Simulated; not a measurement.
# GeH₄O₂S₂: single points with varied inputs

Aim: run GeH₄O₂S₂ under a spread of inputs, and see what each costs and gives.

Computed with an electronic-structure code, Gaussian basis. Level: the settings change from run to run.

## Step 1: The relaxed structure

An earlier PBE0-D4 in a triple-zeta def2 set relaxation fixed the geometry.

SMILES `[OH][Ge]([OH])([SH])[SH]`, 9 atoms, charge 0, spin multiplicity 1.

Atoms are counted from 1 here; the program's logs count them from 0.

Bond lengths: O1–Ge2 1.767 Å, O1–H6 0.961 Å, Ge2–O3 1.767 Å, Ge2–S4 2.202 Å, Ge2–S5 2.202 Å, O3–H7 0.961 Å, S4–H8 1.344 Å, S5–H9 1.344 Å. Angles: Ge2–O1–H6 111.9°, O1–Ge2–O3 111.7°, O1–Ge2–S4 101.0°, O1–Ge2–S5 113.5°, O3–Ge2–S4 113.6°, O3–Ge2–S5 101.0°, S4–Ge2–S5 116.5°, Ge2–O3–H7 111.9°, Ge2–S4–H8 92.2°, Ge2–S5–H9 92.2°.

As a file:

```xyz
9

O    -0.29328    1.06087   -1.46221
Ge    0.08842    0.04122   -0.07093
O     1.83087   -0.17586    0.12303
S    -0.97508   -1.81150   -0.60300
S    -0.43902    0.95579    1.86096
H     0.00989    1.96478   -1.33905
H     2.21584   -0.66441   -0.60996
H    -0.60481   -2.41264    0.54056
H    -1.74433    0.99546    1.54350
```

## Step 2: r2SCANh/def2-mTZVPP

Set apart from the defaults: a grid of angular degree 11.

File in.yaml:

```yaml
crystal:
  periodic: [false, false, false]
  atoms:
    - {symbol: O, position_ang: [-0.293278, 1.060866, -1.462213]}
    - {symbol: Ge, position_ang: [0.088419, 0.041220, -0.070932]}
    - {symbol: O, position_ang: [1.830874, -0.175858, 0.123033]}
    - {symbol: S, position_ang: [-0.975083, -1.811502, -0.603003]}
    - {symbol: S, position_ang: [-0.439020, 0.955788, 1.860963]}
    - {symbol: H, position_ang: [0.009890, 1.964782, -1.339045]}
    - {symbol: H, position_ang: [2.215836, -0.664412, -0.609960]}
    - {symbol: H, position_ang: [-0.604811, -2.412645, 0.540559]}
    - {symbol: H, position_ang: [-1.744328, 0.995460, 1.543499]}
basis:
  gaussian: {orbitals: def2-mTZVPP, final_grid: {core_spheres: 5, valence_spheres: 4, degree: 11}}
hamiltonian: {xc: {name: r2SCANh}}
```

Started as:

```bash
$ dft run in.yaml --threads 4 --pin off --events-out ev --progress --plain --max-ram 10444MiB
```

The program printed:

```text
Functional definition: r2SCANh
  name "r2SCANh"
  cite "Bursch, Neugebauer, Ehlert & Grimme, J. Chem. Phys. 156, 134105 (2022) doi:10.1063/5.0086040"
  cite "Furness, Kaplan, Ning, Perdew & Sun, J. Phys. Chem. Lett. 11, 8208 (2020) doi:10.1021/acs.jpclett.0c02405"
  cite "Furness, Kaplan, Ning, Perdew & Sun, J. Phys. Chem. Lett. 11, 9248 (2020) doi:10.1021/acs.jpclett.0c03077"
  parent r2scan
  parameter a = 0.1
  parameter k0 = 0.174
  parameter k1 = 0.065
  parameter a1 = 4.9479
  exchange = (1 - a)*r2scan_x(k0 = k0, k1 = k1, a1 = a1) + a*exact_x
  correlation = r2scan_c
1408 factors; their error is unknown
mean field evaluation 1: about -82340.2426 eV, gradient 7.6e1 eV
mean field evaluation 2: about -82315.4342 eV, gradient 1.4e2 eV
mean field evaluation 4: about -82349.1401 eV, gradient 5.2e0 eV
mean field evaluation 8: about -82349.2569 eV, gradient 8.4e-1 eV
mean field evaluation 16: about -82349.2578 eV, gradient 1.8e-4 eV
mean field -82349.25783849 eV, -3026.2794072326 hartree, gradient 7.7e-5 eV, S^2 0.000000; 0 other end points of the search recorded, 0 dependent functions left out
reference -82349.25784290 eV, -3026.2794073950 hartree; 42, 42 occupied and 116, 116 virtual orbitals, 1408 factors
Total energy: -82349.25784290 eV, -3026.2794073950 hartree
```

It took 1.4 s on 4 threads of Intel Xeon Platinum 8488C, shared host.

## Step 3: BLYP/def2-SVPD

This run has charge +1, multiplicity 2, D3(BJ) dispersion.

in.yaml: that of step 2 with these lines changed.

```diff
@@ -13,3 +13,6 @@
 basis:
-  gaussian: {orbitals: def2-mTZVPP, final_grid: {core_spheres: 5, valence_spheres: 4, degree: 11}}
-hamiltonian: {xc: {name: r2SCANh}}
+  gaussian: {orbitals: def2-SVPD}
+total_charge: 1
+magnetization: {spin_polarized: true, initial_magnetization: 1}
+hamiltonian: {xc: {name: BLYP}, dispersion: d3bj}
+output: {forces: true}
```

The command is unchanged.

The program printed (excerpt; [...] marks lines left out):

```text
Functional definition: BLYP
  name "BLYP"
  cite "Becke, Phys. Rev. A 38, 3098 (1988) doi:10.1103/PhysRevA.38.3098"
  cite "Lee, Yang & Parr, Phys. Rev. B 37, 785 (1988) doi:10.1103/PhysRevB.37.785"
[...]
1575 factors; their error is unknown
[...]
mean field -82326.33472698 eV, -3025.4369984225 hartree, gradient 2.5e-5 eV, S^2 0.752416; 4 other end points of the search recorded, 0 dependent functions left out
[...]
reference -82326.33515121 eV, -3025.4370140128 hartree; 42, 41 occupied and 128, 129 virtual orbitals, 1575 factors
Total energy: -82326.88169002 eV, -3025.4570989436 hartree
Atom 0 at    -0.293278     1.060866    -1.462213 Å, force    -0.570870    -0.468944    -0.354363 eV/Å
Atom 1 at     0.088419     0.041220    -0.070932 Å, force     0.532975     0.315607    -0.468686 eV/Å
Atom 2 at     1.830874    -0.175858     0.123033 Å, force     0.066550     0.166574     0.800805 eV/Å
Atom 3 at    -0.975083    -1.811502    -0.603003 Å, force    -0.776113    -0.487926    -0.621935 eV/Å
Atom 4 at    -0.439020     0.955788     1.860963 Å, force     0.291048     0.200242     1.049455 eV/Å
Atom 5 at     0.009890     1.964782    -1.339045 Å, force     0.275192     0.974049    -0.172927 eV/Å
Atom 6 at     2.215836    -0.664412    -0.609960 Å, force     0.668606    -0.409973    -0.661734 eV/Å
Atom 7 at    -0.604811    -2.412645     0.540559 Å, force     0.212438    -0.428815     0.540323 eV/Å
Atom 8 at    -1.744328     0.995460     1.543499 Å, force    -0.699826     0.139186    -0.110938 eV/Å
Dipole moment:    -0.265962    -0.155623     0.233157 e Å
```

Run time: 11 s. Hardware: 4 threads of Intel Xeon Platinum 8488C, shared host; peak memory 0.64 GiB.

Largest force 1.108 eV/Å, ⟨S²⟩ 0.752.

## Step 4: wB97M-V/aug-pcseg-2

Set apart from the defaults: charge -1, multiplicity 2, density fitting with def2-universal-jkfit, relativity set to scalar, the search for lower states set to full.

in.yaml: that of step 3 with these lines changed.

```diff
@@ -13,6 +13,7 @@
 basis:
-  gaussian: {orbitals: def2-SVPD}
-total_charge: 1
+  gaussian: {orbitals: aug-pcseg-2, fitting: {mean_field: def2-universal-jkfit}}
+total_charge: -1
 magnetization: {spin_polarized: true, initial_magnetization: 1}
-hamiltonian: {xc: {name: BLYP}, dispersion: d3bj}
+hamiltonian: {xc: {name: wB97M-V}, pseudopotentials: {relativity: scalar}}
+scf: {lower_state_search: full}
 output: {forces: true}
```

Same command.

The program printed:

```text
Functional definition: wB97M-V
  name "wB97M-V"
  cite "Mardirossian & Head-Gordon, J. Chem. Phys. 144, 214110 (2016) doi:10.1063/1.4952647"
  cite "Becke, J. Chem. Phys. 107, 8554 (1997) doi:10.1063/1.475007"
  cite "Vydrov & Van Voorhis, J. Chem. Phys. 133, 244103 (2010) doi:10.1063/1.3521275"
  # Of w^i u^j: cxij and so on, Table III.
  parameter omega = 0.3/bohr
  parameter cx = 0.15
  parameter cx01 = 1.007
  parameter cx10 = 0.259
  parameter css00 = 0.443
  parameter css04 = -1.437
  parameter css10 = -4.535
  parameter css20 = -3.390
  parameter css43 = 4.278
  parameter cos00 = 1.000
  parameter cos10 = 1.358
  parameter cos20 = 2.924
  parameter cos21 = -8.812
  parameter cos60 = -1.390
  parameter cos61 = 9.142
  parameter b = 6.0
  parameter c = 0.01
  gx(w, u) = 1 - cx + cx01*u + cx10*w
  gss(w, u) = css00 + css04*u^4 + css10*w + css20*w^2 + css43*w^4*u^3
  gos(w, u) = cos00 + cos10*w + (cos20 + cos21*u)*w^2 + (cos60 + cos61*u)*w^6
  exchange = spin_sum(e_x_unif_sr(omega)*gx(b97_w, b97_u_x)) + cx*exact_x_sr(omega) + exact_x_lr(omega)
  correlation = spin_sum(e_c_pw_mod_same_spin*gss(b97_w, b97_u_same))
      + integral(e_c_pw_mod_opposite_spin*gos(b97_w_opposite, b97_u_opposite)) + vv10(b, c)
748 factors; integrals over basis functions are off by at most 1.2e0 eV
748 factors; integrals over basis functions are off by at most 1.2e-3 eV
mean field evaluation 1: about -82869.4662 eV, gradient 3.5e1 eV
mean field evaluation 2: about -82869.4711 eV, gradient 3.5e1 eV
mean field evaluation 4: about -82873.9870 eV, gradient 2.5e0 eV
mean field evaluation 8: about -82874.0670 eV, gradient 3.1e-1 eV
mean field evaluation 16: about -82874.0755 eV, gradient 5.6e-3 eV
mean field evaluation 32: about -82874.0755 eV, gradient 2.1e-5 eV
mean field evaluation 64: about -82808.9238 eV, gradient 7.5e1 eV
mean field evaluation 96: about -82814.9484 eV, gradient 7.8e1 eV
mean field evaluation 128: about -82815.1604 eV, gradient 5.9e1 eV
mean field evaluation 160: about -82815.1377 eV, gradient 6.7e1 eV
mean field evaluation 192: about -82874.0755 eV, gradient 7.3e-3 eV
mean field evaluation 224: about -82874.0754 eV, gradient 2.5e-2 eV
mean field evaluation 256: about -82874.0749 eV, gradient 6.5e-2 eV
mean field evaluation 288: about -82874.0736 eV, gradient 1.1e-1 eV
mean field evaluation 320: about -82874.0569 eV, gradient 2.8e-1 eV
mean field evaluation 352: about -82873.6376 eV, gradient 5.6e0 eV
mean field evaluation 384: about -82808.7565 eV, gradient 1.1e2 eV
mean field evaluation 416: about -82819.5114 eV, gradient 5.5e1 eV
mean field evaluation 448: about -82874.0755 eV, gradient 1.9e-5 eV
mean field -82874.07545971 eV, -3045.5660990785 hartree, gradient 2.1e-5 eV, S^2 0.750704; 14 other end points of the search recorded, 0 dependent functions left out
the calculation of the forces begins
reference -82874.07549125 eV, -3045.5661002377 hartree; 43, 42 occupied and 300, 301 virtual orbitals, 748 factors
Total energy: -82874.07549125 eV, -3045.5661002377 hartree
Relativity: scalar
Atom 0 at    -0.293278     1.060866    -1.462213 Å, force    -0.139991     0.045629    -0.269078 eV/Å
Atom 1 at     0.088419     0.041220    -0.070932 Å, force     0.149858     0.089465    -0.131844 eV/Å
Atom 2 at     1.830874    -0.175858     0.123033 Å, force     0.256655     0.021458     0.166948 eV/Å
Atom 3 at    -0.975083    -1.811502    -0.603003 Å, force    -0.240271    -0.479138    -0.071684 eV/Å
Atom 4 at    -0.439020     0.955788     1.860963 Å, force    -0.192812     0.221937     0.453297 eV/Å
Atom 5 at     0.009890     1.964782    -1.339045 Å, force     0.055807     0.128123     0.005539 eV/Å
Atom 6 at     2.215836    -0.664412    -0.609960 Å, force     0.063283    -0.056406    -0.111012 eV/Å
Atom 7 at    -0.604811    -2.412645     0.540559 Å, force    -0.021475     0.019432    -0.068658 eV/Å
Atom 8 at    -1.744328     0.995460     1.543499 Å, force     0.068946     0.009499     0.026493 eV/Å
Dipole moment:    -0.174390    -0.105109     0.154262 e Å
```

Wall time 5.3 min (4 threads of Intel Xeon Platinum 8488C, shared host); peak memory 2.2 GiB.

Largest force 0.541 eV/Å, ⟨S²⟩ 0.751.

## Step 5: PBE0/ANO-RCC-VTZP

This run has a grid of angular degree 47, finite nuclei, D3(BJ) with three-body dispersion, relativity set to none.

in.yaml: that of step 4 with these lines changed.

```diff
@@ -13,7 +13,4 @@
 basis:
-  gaussian: {orbitals: aug-pcseg-2, fitting: {mean_field: def2-universal-jkfit}}
-total_charge: -1
-magnetization: {spin_polarized: true, initial_magnetization: 1}
-hamiltonian: {xc: {name: wB97M-V}, pseudopotentials: {relativity: scalar}}
-scf: {lower_state_search: full}
+  gaussian: {orbitals: ANO-RCC-VTZP, final_grid: {core_spheres: 20, valence_spheres: 16, degree: 47}, nuclear_model: gaussian}
+hamiltonian: {xc: {name: PBE0}, dispersion: d3bjatm, pseudopotentials: {relativity: none}}
 output: {forces: true}
```

Same command.

The program printed (excerpt; [...] marks lines left out):

```text
Functional definition: PBE0
  name "PBE0"
  cite "Adamo & Barone, J. Chem. Phys. 110, 6158 (1999) doi:10.1063/1.478522"
  cite "Perdew, Burke & Ernzerhof, Phys. Rev. Lett. 77, 3865 (1996) doi:10.1103/PhysRevLett.77.3865"
  parent pbe
[...]
1912 factors; their error is unknown
[...]
mean field -81963.51085046 eV, -3012.1034668912 hartree, gradient 2.5e-5 eV, S^2 0.000000; 0 other end points of the search recorded, 0 dependent functions left out
[...]
reference -81963.51090917 eV, -3012.1034690490 hartree; 42, 42 occupied and 185, 185 virtual orbitals, 1912 factors
WARN: the results are in doubt because the basis set is contracted for relativity, which is off
Total energy: -81963.73542306 eV, -3012.1117197821 hartree
Atom 0 at    -0.293278     1.060866    -1.462213 Å, force     0.093739     0.022932     0.184549 eV/Å
Atom 1 at     0.088419     0.041220    -0.070932 Å, force    -0.024905    -0.015303     0.022860 eV/Å
Atom 2 at     1.830874    -0.175858     0.123033 Å, force    -0.146048    -0.050862    -0.140562 eV/Å
Atom 3 at    -0.975083    -1.811502    -0.603003 Å, force     0.044793     0.087442     0.034430 eV/Å
Atom 4 at    -0.439020     0.955788     1.860963 Å, force     0.017574    -0.051749    -0.088807 eV/Å
Atom 5 at     0.009890     1.964782    -1.339045 Å, force    -0.041999    -0.081885    -0.047768 eV/Å
Atom 6 at     2.215836    -0.664412    -0.609960 Å, force    -0.003828     0.052915     0.088986 eV/Å
Atom 7 at    -0.604811    -2.412645     0.540559 Å, force     0.025010     0.057859    -0.005924 eV/Å
Atom 8 at    -1.744328     0.995460     1.543499 Å, force     0.035664    -0.021350    -0.047764 eV/Å
Dipole moment:    -0.002401     0.000008     0.001381 e Å
In doubt: the basis set is contracted for relativity, which is off
```

Wall time 9 s (4 threads of Intel Xeon Platinum 8488C, shared host); peak memory 1.1 GiB.

Largest force 0.209 eV/Å, dipole 0.01 D. The log holds a warning on this run.

## Step 6: PBE0-DH/def2-mTZVPP

Set apart from the defaults: multiplicity 3, atoms shaken by 0.03 Å, the search for lower states set to off.

File in.yaml:

```yaml
crystal:
  periodic: [false, false, false]
  atoms:
    - {symbol: O, position_ang: [-0.271303, 1.017442, -1.461609]}
    - {symbol: Ge, position_ang: [0.054139, 0.026936, -0.088263]}
    - {symbol: O, position_ang: [1.881650, -0.187596, 0.108578]}
    - {symbol: S, position_ang: [-0.963641, -1.801287, -0.625478]}
    - {symbol: S, position_ang: [-0.412314, 0.960027, 1.827127]}
    - {symbol: H, position_ang: [0.004133, 1.987658, -1.324095]}
    - {symbol: H, position_ang: [2.217412, -0.677322, -0.615422]}
    - {symbol: H, position_ang: [-0.628055, -2.373020, 0.596626]}
    - {symbol: H, position_ang: [-1.751480, 0.989840, 1.573110]}
basis:
  gaussian: {orbitals: def2-mTZVPP}
magnetization: {spin_polarized: true, initial_magnetization: 2}
hamiltonian: {xc: {name: PBE0-DH}}
scf: {lower_state_search: off}
```

Launched as before.

The program printed (excerpt; [...] marks lines left out):

```text
Functional definition: PBE0-DH
  name "PBE0-DH"
  cite "Brémond & Adamo, J. Chem. Phys. 135, 024106 (2011) doi:10.1063/1.3604569"
  cite "Perdew, Burke & Ernzerhof, Phys. Rev. Lett. 77, 3865 (1996) doi:10.1103/PhysRevLett.77.3865"
[...]
1448 factors; integrals over basis functions are off by at most 1.3e-3 eV
[...]
mean field -82320.16615601 eV, -3025.2103076205 hartree, gradient 1.6e-6 eV, S^2 2.013652; 0 other end points of the search recorded, 0 dependent functions left out
21 core orbitals not correlated: weight in the atoms' cores, before any rotation towards them, 1.000 or more for the frozen orbitals, at most 0.000 for the correlated occupied ones
reference -82320.16617318 eV, -3025.2103082515 hartree; 22, 20 occupied and 115, 117 virtual orbitals, 1448 factors
second order -31.78155998 eV of doubles, -0.00000000 eV of singles
Total energy: -82324.13886817 eV, -3025.3563020998 hartree
Checks for a lower state left out: stability, starts, cluster_reference, orbital_swaps, neighbouring_geometries, increment
```

Run time: 4.7 s. Hardware: 4 threads of Intel Xeon Platinum 8488C, shared host; peak memory 0.62 GiB.

⟨S²⟩ 2.014.

## Step 7: wB97X-V/pcseg-2

This run has atoms shaken by 0.08 Å, the search for lower states set to full.

File in.yaml:

```yaml
crystal:
  periodic: [false, false, false]
  atoms:
    - {symbol: O, position_ang: [-0.275720, 1.033395, -1.448228]}
    - {symbol: Ge, position_ang: [0.025291, -0.011560, -0.168018]}
    - {symbol: O, position_ang: [1.879074, -0.100724, 0.118445]}
    - {symbol: S, position_ang: [-1.051164, -1.830873, -0.502274]}
    - {symbol: S, position_ang: [-0.312652, 1.063934, 1.795085]}
    - {symbol: H, position_ang: [0.126939, 2.122551, -1.438544]}
    - {symbol: H, position_ang: [2.168316, -0.577484, -0.576479]}
    - {symbol: H, position_ang: [-0.586908, -2.349016, 0.479926]}
    - {symbol: H, position_ang: [-1.643399, 0.989637, 1.488886]}
basis:
  gaussian: {orbitals: pcseg-2}
hamiltonian: {xc: {name: wB97X-V}}
scf: {lower_state_search: full}
output: {forces: true}
```

The command is unchanged.

The program printed (excerpt; [...] marks lines left out):

```text
Functional definition: wB97X-V
  name "wB97X-V"
  cite "Mardirossian & Head-Gordon, Phys. Chem. Chem. Phys. 16, 9904 (2014) doi:10.1039/C3CP54374A"
  cite "Becke, J. Chem. Phys. 107, 8554 (1997) doi:10.1063/1.475007"
  cite "Vydrov & Van Voorhis, J. Chem. Phys. 133, 244103 (2010) doi:10.1063/1.3521275"
[...]
      + integral(e_c_pw_opposite_spin*poly(b97_u_opposite, cos0, cos1)) + vv10(b, c)
1401 factors; their error is unknown
286 factors; integrals over basis functions are off by at most 2.2e-5 eV
[...]
mean field -82343.90908361 eV, -3026.0828441166 hartree, gradient 4.6e-5 eV, S^2 0.000000; 0 other end points of the search recorded, 0 dependent functions left out
[...]
reference -82343.90908142 eV, -3026.0828440358 hartree; 42, 42 occupied and 185, 185 virtual orbitals, 1401 factors
Total energy: -82343.90908142 eV, -3026.0828440358 hartree
Atom 0 at    -0.275720     1.033395    -1.448228 Å, force     1.025761     6.398420    -2.558745 eV/Å
Atom 1 at     0.025291    -0.011560    -0.168018 Å, force     3.163226     0.717658     3.826736 eV/Å
Atom 2 at     1.879074    -0.100724     0.118445 Å, force    -3.766890     1.982856     2.771766 eV/Å
Atom 3 at    -1.051164    -1.830873    -0.502274 Å, force    -2.305699     1.697124    -4.617966 eV/Å
Atom 4 at    -0.312652     1.063934     1.795085 Å, force    -0.979362    -0.703142    -1.006164 eV/Å
Atom 5 at     0.126939     2.122551    -1.438544 Å, force    -1.832207    -5.504748     0.341208 eV/Å
Atom 6 at     2.168316    -0.577484    -0.576479 Å, force     2.184626    -2.551682    -3.626111 eV/Å
Atom 7 at    -0.586908    -2.349016     0.479926 Å, force     2.038349    -2.290549     4.388533 eV/Å
Atom 8 at    -1.643399     0.989637     1.488886 Å, force     0.472197     0.254064     0.480744 eV/Å
Dipole moment:    -0.154809    -0.094066    -0.266860 e Å
```

Run time: 7.5 s. Hardware: 4 threads of Intel Xeon Platinum 8488C, shared host; peak memory 0.95 GiB.

Largest force 6.967 eV/Å, dipole 1.55 D.

## Step 8: HSE06/def2-TZVPP

Set apart from the defaults: D4 dispersion, relativity set to scalar, high accuracy.

File in.yaml:

```yaml
crystal:
  periodic: [false, false, false]
  atoms:
    - {symbol: O, position_ang: [-0.293278, 1.060866, -1.462213]}
    - {symbol: Ge, position_ang: [0.088419, 0.041220, -0.070932]}
    - {symbol: O, position_ang: [1.830874, -0.175858, 0.123033]}
    - {symbol: S, position_ang: [-0.975083, -1.811502, -0.603003]}
    - {symbol: S, position_ang: [-0.439020, 0.955788, 1.860963]}
    - {symbol: H, position_ang: [0.009890, 1.964782, -1.339045]}
    - {symbol: H, position_ang: [2.215836, -0.664412, -0.609960]}
    - {symbol: H, position_ang: [-0.604811, -2.412645, 0.540559]}
    - {symbol: H, position_ang: [-1.744328, 0.995460, 1.543499]}
basis:
  gaussian: {orbitals: def2-TZVPP}
hamiltonian: {xc: {name: HSE06}, dispersion: d4, pseudopotentials: {relativity: scalar}}
accuracy: high
output: {forces: true}
```

Same command.

The program printed (excerpt; [...] marks lines left out):

```text
Functional definition: HSE06
  name "HSE06"
  cite "Heyd, Scuseria & Ernzerhof, J. Chem. Phys. 118, 8207 (2003) doi:10.1063/1.1564060"
  cite "Krukau, Vydrov, Izmaylov & Scuseria, J. Chem. Phys. 125, 224106 (2006) doi:10.1063/1.2404663"
  cite "Heyd & Scuseria, J. Chem. Phys. 120, 7274 (2004) doi:10.1063/1.1668634"
  cite "Ernzerhof & Perdew, J. Chem. Phys. 109, 3313 (1998) doi:10.1063/1.476928"
  cite "Perdew, Burke & Ernzerhof, Phys. Rev. Lett. 77, 3865 (1996) doi:10.1103/PhysRevLett.77.3865"
  parent pbe
[...]
  # The whole range is PBE's own exchange, as in plane waves. The composition of these papers is wPBEh.
[...]
4196 factors; integrals over basis functions are off by at most 1.2e-8 eV
114 factors; integrals over basis functions are off by at most 1.7e-9 eV
[...]
Total energy: -82856.97726697 eV, -3044.9377520849 hartree
Relativity: scalar
Atom 0 at    -0.293278     1.060866    -1.462213 Å, force     0.033331     0.008773     0.068729 eV/Å
Atom 1 at     0.088419     0.041220    -0.070932 Å, force     0.015770     0.009369    -0.013874 eV/Å
Atom 2 at     1.830874    -0.175858     0.123033 Å, force    -0.054021    -0.019791    -0.051205 eV/Å
Atom 3 at    -0.975083    -1.811502    -0.603003 Å, force     0.059240     0.040194     0.076875 eV/Å
Atom 4 at    -0.439020     0.955788     1.860963 Å, force    -0.044796    -0.032767    -0.089049 eV/Å
Atom 5 at     0.009890     1.964782    -1.339045 Å, force    -0.020497    -0.081832     0.005809 eV/Å
Atom 6 at     2.215836    -0.664412    -0.609960 Å, force    -0.049436     0.039603     0.056168 eV/Å
Atom 7 at    -0.604811    -2.412645     0.540559 Å, force    -0.017898     0.042576    -0.064547 eV/Å
Atom 8 at    -1.744328     0.995460     1.543499 Å, force     0.078307    -0.006123     0.011094 eV/Å
Dipole moment:     0.006664     0.005370    -0.006602 e Å
```

It took 16 s on 4 threads of Intel Xeon Platinum 8488C, shared host; peak memory 1.9 GiB.

Largest force 0.105 eV/Å, dipole 0.05 D.

(Part 1 of 2 ends here.)
